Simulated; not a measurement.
# GaP2H (triplet): one geometry, many settings

What do other methods and options give for GaP2H (triplet) at this geometry, and how long do they take?

Computed with an electronic-structure code, Gaussian basis. Level: the settings change from run to run.

38 further runs of the same task are left out: 10 for a known fault of the program, 15 that didn't finish, 13 set aside as unsound or not needed.

### 1 The geometry

The geometry is a PBE0/def2-TZVP stationary point (not a proven minimum). No spin-orbit coupling is included. The filled d shell of Ga may be among the frozen orbitals whatever the setting's name suggests; the logs give the count.

4 atoms, charge 0, spin multiplicity 3.

Atoms are counted from 1 here; the program's logs count them from 0.

Bond lengths: Ga1–P2 2.388 Å, Ga1–H4 1.620 Å, P2–P3 1.988 Å. Angles: P2–Ga1–H4 117.9°, Ga1–P2–P3 87.6°.

Coordinates:

```xyz
4
charge 0, multiplicity 3
Ga    0.00000   -0.17904    1.16669
P     0.00000    1.06097   -0.87415
P     0.00000   -0.67913   -1.83533
H     0.00000    0.65106    2.55746
```

### 2 CCSD/cc-pVDZ

Contents of in.yaml:

```yaml
crystal:
  periodic: [false, false, false]
  atoms:
    - {symbol: Ga, position_ang: [0.000000, -0.179040, 1.166689]}
    - {symbol: P, position_ang: [0.000000, 1.060966, -0.874147]}
    - {symbol: P, position_ang: [0.000000, -0.679126, -1.835334]}
    - {symbol: H, position_ang: [0.000000, 0.651058, 2.557459]}
basis:
  gaussian: {orbitals: cc-pVDZ}
magnetization: {spin_polarized: true, initial_magnetization: 2}
hamiltonian: {xc: {name: PBE0}}
correlation: {method: ccsd, electrons: outside_noble_gas}
output: {forces: true}
```

Launch:

```
> dft run in.yaml --threads 1 --pin off --events-out ev --progress --plain --max-ram 2393MiB
```

Standard output, cut to the lines that bear on the results:

```text
Functional definition: PBE0
  name "PBE0"
  cite "Adamo & Barone, J. Chem. Phys. 110, 6158 (1999) doi:10.1063/1.478522"
  cite "Perdew, Burke & Ernzerhof, Phys. Rev. Lett. 77, 3865 (1996) doi:10.1103/PhysRevLett.77.3865"
  parent pbe
[...]
752 factors; integrals over basis functions are off by at most 8.1e-4 eV
[...]
mean field -70955.19916280 eV, -2607.5554740715 hartree, gradient 7.2e-6 eV, S^2 2.013408; 4 other end points of the search recorded, 0 dependent functions left out
24 core orbitals not correlated: weight in the atoms' cores, before any rotation towards them, 0.998 or more for the frozen orbitals, at most 0.001 for the correlated occupied ones
reference -70891.30148313 eV, -2605.2072776552 hartree; 8, 6 occupied and 36, 38 virtual orbitals, 752 factors
second order -7.48300467 eV of doubles, -0.25850349 eV of singles
cycle   1  -7.91084929 eV  change   -1.7e-1 eV  update   9.6e-2
[...]
cycle  16  -8.29873606 eV  change    9.3e-8 eV  update   4.0e-7
[...]
Total energy: -70899.60021919 eV, -2605.5122505801 hartree
Atom 0 at     0.000000    -0.179040     1.166689 Å, force     0.000000    -0.146816     0.372692 eV/Å
Atom 1 at     0.000000     1.060966    -0.874147 Å, force    -0.000000     1.083272     0.262851 eV/Å
Atom 2 at     0.000000    -0.679126    -1.835334 Å, force    -0.000000    -0.972568    -0.722261 eV/Å
Atom 3 at     0.000000     0.651058     2.557459 Å, force     0.000000     0.036112     0.086717 eV/Å
Dipole moment:     0.000000    -0.071613     0.145503 e Å
```

Wall time 21 s (1 thread of Arm Neoverse V2, shared host).

From the report: ⟨S²⟩ of the determinant 2.013 (pure triplet: 2.00); correlation -8.2987 eV; T1 0.016; largest double amplitude 0.10. The orbitals are Kohn-Sham ones, so correlation energy and T1 don't compare with those on Hartree-Fock orbitals.

### 3 HF/cc-pVDZ

in.yaml: that of step 2 with these lines changed.

```diff
@@ -9,5 +9,5 @@
   gaussian: {orbitals: cc-pVDZ}
-magnetization: {spin_polarized: true, initial_magnetization: 2}
-hamiltonian: {xc: {name: PBE0}}
-correlation: {method: ccsd, electrons: outside_noble_gas}
-output: {forces: true}
+magnetization: {spin_polarized: false, initial_magnetization: 2}
+hamiltonian: {xc: hf, pseudopotentials: {relativity: scalar}}
+accuracy: high
+output: {orbitals: {seedname: orbitals}}
```

Launched as before.

Standard output:

```text
Functional definition: HF
  name "HF"
  cite "Fock, Z. Phys. 61, 126 (1930) doi:10.1007/BF01340294"
  parent pbe
  exchange = exact_x
  correlation = 0
1446 factors; integrals over basis functions are off by at most 4.4e-9 eV
mean field evaluation 1: about -71339.6819 eV, gradient 8.3e0 eV
mean field evaluation 2: about -71339.6948 eV, gradient 8.3e0 eV
mean field evaluation 4: about -71340.4846 eV, gradient 1.8e0 eV
mean field evaluation 8: about -71340.5529 eV, gradient 1.9e-1 eV
mean field evaluation 16: about -71340.5537 eV, gradient 3.0e-8 eV
mean field evaluation 32: about -71340.0761 eV, gradient 1.3e0 eV
mean field evaluation 64: about -71332.9192 eV, gradient 7.3e0 eV
mean field -71340.55369497 eV, -2621.7169919261 hartree, gradient 3.0e-8 eV, S^2 2.000000; 4 other end points of the search recorded, 0 dependent functions left out
reference -71340.55369497 eV, -2621.7169919261 hartree; 32, 30 occupied and 36, 38 virtual orbitals, 1446 factors
Total energy: -71340.55369497 eV, -2621.7169919261 hartree
Relativity: scalar
```

Run time: 7.5 s. Hardware: 1 thread of Arm Neoverse V2, shared host.

### 4 CISDT/STO-3G

in.yaml: that of step 3 with these lines changed.

```diff
@@ -8,6 +8,5 @@
 basis:
-  gaussian: {orbitals: cc-pVDZ}
+  gaussian: {orbitals: STO-3G}
 magnetization: {spin_polarized: false, initial_magnetization: 2}
-hamiltonian: {xc: hf, pseudopotentials: {relativity: scalar}}
-accuracy: high
-output: {orbitals: {seedname: orbitals}}
+correlation: {active_space: {ras: {orbitals: [6, 2, 5], electrons: 14, max_holes: 3, max_particles: 3}, fixed_orbitals: true}}
+output: {forces: true}
```

The command is unchanged.

Standard output, cut to the lines that bear on the results:

```text
Functional definition: HF
  name "HF"
  cite "Fock, Z. Phys. 61, 126 (1930) doi:10.1007/BF01340294"
  parent pbe
[...]
380 factors; integrals over basis functions are off by at most 5.2e-5 eV
[...]
mean field -70077.97261439 eV, -2575.3179930229 hartree, gradient 2.8e-6 eV, S^2 2.000000; 14 other end points of the search recorded, 0 dependent functions left out
reference -70077.97261439 eV, -2575.3179930229 hartree; 32, 30 occupied and 5, 7 virtual orbitals, 380 factors
state -70081.31557734 eV, -2575.4408446454 hartree
[...]
Total energy: -70081.31557734 eV, -2575.4408446454 hartree
Atom 0 at     0.000000    -0.179040     1.166689 Å, force    -0.000000    -0.840613     0.696251 eV/Å
Atom 1 at     0.000000     1.060966    -0.874147 Å, force     0.000000     1.641196     1.204582 eV/Å
Atom 2 at     0.000000    -0.679126    -1.835334 Å, force    -0.000000    -1.252428    -0.844255 eV/Å
Atom 3 at     0.000000     0.651058     2.557459 Å, force     0.000000     0.451845    -1.056578 eV/Å
Dipole moment:     0.000000     0.357851    -0.451734 e Å
```

Run time: 7.5 s. Hardware: 1 thread of Arm Neoverse V2, shared host.

From the report: 41,987 determinants.

### 5 CISD/STO-3G

in.yaml: that of step 4 with these lines changed.

```diff
@@ -10,3 +10,3 @@
 magnetization: {spin_polarized: false, initial_magnetization: 2}
-correlation: {active_space: {ras: {orbitals: [6, 2, 5], electrons: 14, max_holes: 3, max_particles: 3}, fixed_orbitals: true}}
-output: {forces: true}
+correlation: {active_space: {ras: {orbitals: [6, 2, 5], electrons: 14, max_holes: 2, max_particles: 2}, fixed_orbitals: true}}
+scf: {lower_state_search: off}
```

Launched as before.

Standard output, cut to the lines that bear on the results:

```text
Functional definition: HF
  name "HF"
  cite "Fock, Z. Phys. 61, 126 (1930) doi:10.1007/BF01340294"
  parent pbe
[...]
380 factors; integrals over basis functions are off by at most 5.2e-5 eV
[...]
mean field -70077.97261439 eV, -2575.3179930229 hartree, gradient 2.8e-6 eV, S^2 2.000000; 0 other end points of the search recorded, 0 dependent functions left out
reference -70077.97261439 eV, -2575.3179930229 hartree; 32, 30 occupied and 5, 7 virtual orbitals, 380 factors
state -70081.16169186 eV, -2575.4351894583 hartree
Total energy: -70081.16169186 eV, -2575.4351894583 hartree
Checks for a lower state left out: stability, starts, cluster_reference, orbital_swaps, neighbouring_geometries, increment
```

Run time: 0.72 s. Hardware: 1 thread of Arm Neoverse V2, shared host.

From the report: 4,309 determinants.

### 6 HF/cc-pVDZ

in.yaml: that of step 5 with these lines changed.

```diff
@@ -8,5 +8,5 @@
 basis:
-  gaussian: {orbitals: STO-3G}
+  gaussian: {orbitals: cc-pVDZ}
 magnetization: {spin_polarized: false, initial_magnetization: 2}
-correlation: {active_space: {ras: {orbitals: [6, 2, 5], electrons: 14, max_holes: 2, max_particles: 2}, fixed_orbitals: true}}
-scf: {lower_state_search: off}
+hamiltonian: {xc: hf}
+output: {forces: true, orbitals: {seedname: orbitals}}
```

The command is unchanged.

Standard output, cut to the lines that bear on the results:

```text
Functional definition: HF
  name "HF"
  cite "Fock, Z. Phys. 61, 126 (1930) doi:10.1007/BF01340294"
  parent pbe
[...]
752 factors; integrals over basis functions are off by at most 8.1e-4 eV
[...]
mean field -70891.71433818 eV, -2605.2224497984 hartree, gradient 1.8e-5 eV, S^2 2.000000; 4 other end points of the search recorded, 0 dependent functions left out
[...]
reference -70891.71433818 eV, -2605.2224497984 hartree; 32, 30 occupied and 36, 38 virtual orbitals, 752 factors
Total energy: -70891.71433818 eV, -2605.2224497984 hartree
Atom 0 at     0.000000    -0.179040     1.166689 Å, force    -0.000000     0.229435     0.639663 eV/Å
Atom 1 at     0.000000     1.060966    -0.874147 Å, force     0.000000     0.000238     0.016642 eV/Å
Atom 2 at     0.000000    -0.679126    -1.835334 Å, force    -0.000000    -0.086638    -0.439668 eV/Å
Atom 3 at     0.000000     0.651058     2.557459 Å, force    -0.000000    -0.143035    -0.216638 eV/Å
Dipole moment:     0.000000    -0.135664     0.149600 e Å
```

It took 5.5 s on 1 thread of Arm Neoverse V2, shared host.

### 7 MP2 on ROHF/cc-pVDZ

in.yaml: that of step 6 with these lines changed.

```diff
@@ -10,3 +10,4 @@
 magnetization: {spin_polarized: false, initial_magnetization: 2}
-hamiltonian: {xc: hf}
-output: {forces: true, orbitals: {seedname: orbitals}}
+hamiltonian: {pseudopotentials: {relativity: scalar}}
+correlation: {method: mp2, electrons: outside_noble_gas}
+accuracy: high
```

Launched as before.

Standard output, cut to the lines that bear on the results:

```text
Functional definition: HF
  name "HF"
  cite "Fock, Z. Phys. 61, 126 (1930) doi:10.1007/BF01340294"
  parent pbe
[...]
1446 factors; integrals over basis functions are off by at most 4.4e-9 eV
[...]
mean field -71340.55369497 eV, -2621.7169919261 hartree, gradient 3.0e-8 eV, S^2 2.000000; 5 other end points of the search recorded, 0 dependent functions left out
[...]
24 core orbitals not correlated: weight in the atoms' cores, before any rotation towards them, 0.999 or more for the frozen orbitals, at most 0.001 for the correlated occupied ones
reference -71340.55369497 eV, -2621.7169919261 hartree; 8, 6 occupied and 36, 38 virtual orbitals, 1446 factors
second order -7.13138983 eV of doubles, -0.10599950 eV of singles
Total energy: -71347.79108431 eV, -2621.9829610787 hartree
Relativity: scalar
```

It took 17 s on 1 thread of Arm Neoverse V2, shared host.

### 8 CCSD on UHF/cc-pVDZ

in.yaml: that of step 7 with these lines changed.

```diff
@@ -9,5 +9,3 @@
   gaussian: {orbitals: cc-pVDZ}
-magnetization: {spin_polarized: false, initial_magnetization: 2}
-hamiltonian: {pseudopotentials: {relativity: scalar}}
-correlation: {method: mp2, electrons: outside_noble_gas}
-accuracy: high
+magnetization: {spin_polarized: true, initial_magnetization: 2}
+correlation: {method: ccsd, electrons: outside_noble_gas}
```

Launched as before.

Standard output, cut to the lines that bear on the results:

```text
Functional definition: HF
  name "HF"
  cite "Fock, Z. Phys. 61, 126 (1930) doi:10.1007/BF01340294"
  parent pbe
[...]
752 factors; integrals over basis functions are off by at most 8.1e-4 eV
[...]
mean field -70892.07129389 eV, -2605.2355676786 hartree, gradient 2.3e-6 eV, S^2 2.413167; 15 other end points of the search recorded, 0 dependent functions left out
determinant -70892.07129389 eV, -2605.2355676786 hartree, with singles and doubles -70899.84319047 eV, -2605.5211796101 hartree
determinant -70891.89531767 eV, -2605.2291006717 hartree, with singles and doubles -70899.84160731 eV, -2605.5211214299 hartree
determinant -70891.04695465 eV, -2605.1979239059 hartree, with singles and doubles -70899.00311490 eV, -2605.4903074024 hartree
determinant -70890.43152859 eV, -2605.1753074154 hartree, with singles and doubles -70897.40470424 eV, -2605.4315668939 hartree
determinant -70890.18647699 eV, -2605.1663019352 hartree, with singles and doubles -70898.47356215 eV, -2605.4708466975 hartree
determinant -70890.04202815 eV, -2605.1609935383 hartree, with singles and doubles -70897.04741202 eV, -2605.4184366472 hartree
determinant -70888.93096579 eV, -2605.1201627495 hartree, with singles and doubles -70896.50481285 eV, -2605.3984964951 hartree
determinant -70892.07129389 eV, -2605.2355676786 hartree, with singles and doubles -70899.85364708 eV, -2605.5215638832 hartree
determinant -70891.89531767 eV, -2605.2291006717 hartree, with singles and doubles -70899.84885946 eV, -2605.5213879414 hartree
24 core orbitals not correlated: weight in the atoms' cores, before any rotation towards them, 0.999 or more for the frozen orbitals, at most 0.001 for the correlated occupied ones
reference -70891.89531767 eV, -2605.2291006717 hartree; 8, 6 occupied and 36, 38 virtual orbitals, 752 factors
second order -6.76437513 eV of doubles, -0.00000000 eV of singles
cycle   1  -7.95354363 eV  change   -1.8e-6 eV  update   2.1e-6
Total energy: -70899.84886129 eV, -2605.5213880089 hartree
```

Run time: 60 s. Hardware: 1 thread of Arm Neoverse V2, shared host.

From the report: ⟨S²⟩ of the determinant 2.201 (pure triplet: 2.00); correlation -7.9535 eV; T1 0.053; largest double amplitude 0.09.

### 9 BCCD on UHF/cc-pVDZ

in.yaml: that of step 8 with these lines changed.

```diff
@@ -10,2 +10,4 @@
 magnetization: {spin_polarized: true, initial_magnetization: 2}
-correlation: {method: ccsd, electrons: outside_noble_gas}
+correlation: {method: bccd, electrons: outside_noble_gas, diis_vectors: 12}
+scf: {lower_state_search: full}
+output: {forces: true}
```

Launched as before.

Standard output, cut to the lines that bear on the results:

```text
Functional definition: HF
  name "HF"
  cite "Fock, Z. Phys. 61, 126 (1930) doi:10.1007/BF01340294"
  parent pbe
[...]
752 factors; integrals over basis functions are off by at most 8.1e-4 eV
[...]
mean field -70892.07129389 eV, -2605.2355676786 hartree, gradient 2.3e-6 eV, S^2 2.413167; 24 other end points of the search recorded, 0 dependent functions left out
determinant -70892.07129389 eV, -2605.2355676786 hartree, with singles and doubles -70899.84319047 eV, -2605.5211796101 hartree
determinant -70891.89531767 eV, -2605.2291006717 hartree, with singles and doubles -70899.84160731 eV, -2605.5211214299 hartree
determinant -70891.04695465 eV, -2605.1979239059 hartree, with singles and doubles -70899.00311490 eV, -2605.4903074024 hartree
determinant -70890.43152854 eV, -2605.1753074135 hartree, with singles and doubles -70897.40470527 eV, -2605.4315669319 hartree
[...]
24 core orbitals not correlated: weight in the atoms' cores, before any rotation towards them, 0.999 or more for the frozen orbitals, at most 0.001 for the correlated occupied ones
reference -70891.89531767 eV, -2605.2291006717 hartree; 8, 6 occupied and 36, 38 virtual orbitals, 752 factors
second order -6.76437513 eV of doubles, -0.00000000 eV of singles
cycle   1  -7.93498727 eV  change    1.9e-2 eV  update   3.2e-2
[...]
cycle  17  -7.94715224 eV  change    8.7e-8 eV  update   1.7e-7
[...]
Total energy: -70899.84246990 eV, -2605.5211531297 hartree
Atom 0 at     0.000000    -0.179040     1.166689 Å, force     0.000000    -0.130986     0.358438 eV/Å
Atom 1 at     0.000000     1.060966    -0.874147 Å, force    -0.000000     1.062585     0.275279 eV/Å
Atom 2 at     0.000000    -0.679126    -1.835334 Å, force    -0.000000    -0.962089    -0.711749 eV/Å
Atom 3 at     0.000000     0.651058     2.557459 Å, force    -0.000000     0.030490     0.078032 eV/Å
Dipole moment:    -0.000000    -0.070786     0.143851 e Å
```

Wall time 82 s (1 thread of Arm Neoverse V2, shared host).

From the report: ⟨S²⟩ of the determinant 2.201 (pure triplet: 2.00); correlation -7.9472 eV; largest double amplitude 0.10.

### 10 All runs side by side

Where basis and cores are those of an earlier UCCSDT(Q)/cc-pVDZ run (-70900.3446 eV), and the state is the same kind, the miss against it is given.

| level | correlated | functions | energy (eV) | from UCCSDT(Q) (meV) | time |
| --- | --- | --- | --- | --- | --- |
| CCSD/cc-pVDZ (on PBE0 orbitals) | outside noble gas | 68 | -70899.6002 | 744.4 | 21 s |
| HF/cc-pVDZ (relativity set) |  | 68 | -71340.5537 |  | 7.5 s |
| CISDT/STO-3G | outside noble gas | 37 | -70081.3156 |  | 7.5 s |
| CISD/STO-3G | outside noble gas | 37 | -70081.1617 |  | 0.72 s |
| HF/cc-pVDZ |  | 68 | -70891.7143 | 8630.3 | 5.5 s |
| MP2 on ROHF/cc-pVDZ (relativity set) | outside noble gas | 68 | -71347.7911 |  | 17 s |
| CCSD on UHF/cc-pVDZ | outside noble gas | 68 | -70899.8489 | 495.8 | 60 s |
| BCCD on UHF/cc-pVDZ | outside noble gas | 68 | -70899.8425 | 502.2 | 82 s |

### 11 What came out

| quantity | value |
| --- | --- |
| runs | 8 |
| quickest | CISD/STO-3G, 0.72 s |
| slowest | BCCD on UHF/cc-pVDZ, 82 s |

What this shows: Total energies in different bases, with other cores or another treatment of relativity can't be set against each other. BCCD on UHF/cc-pVDZ took 113 times as long as CISD/STO-3G; the jobs differ in more than the method. Among the correlated runs with a miss given, it spans +496 to +744 meV. Hartree-Fock, CASSCF and CASCI lack dynamic correlation by design. Cores frozen from Kohn-Sham orbitals shift the total energy.
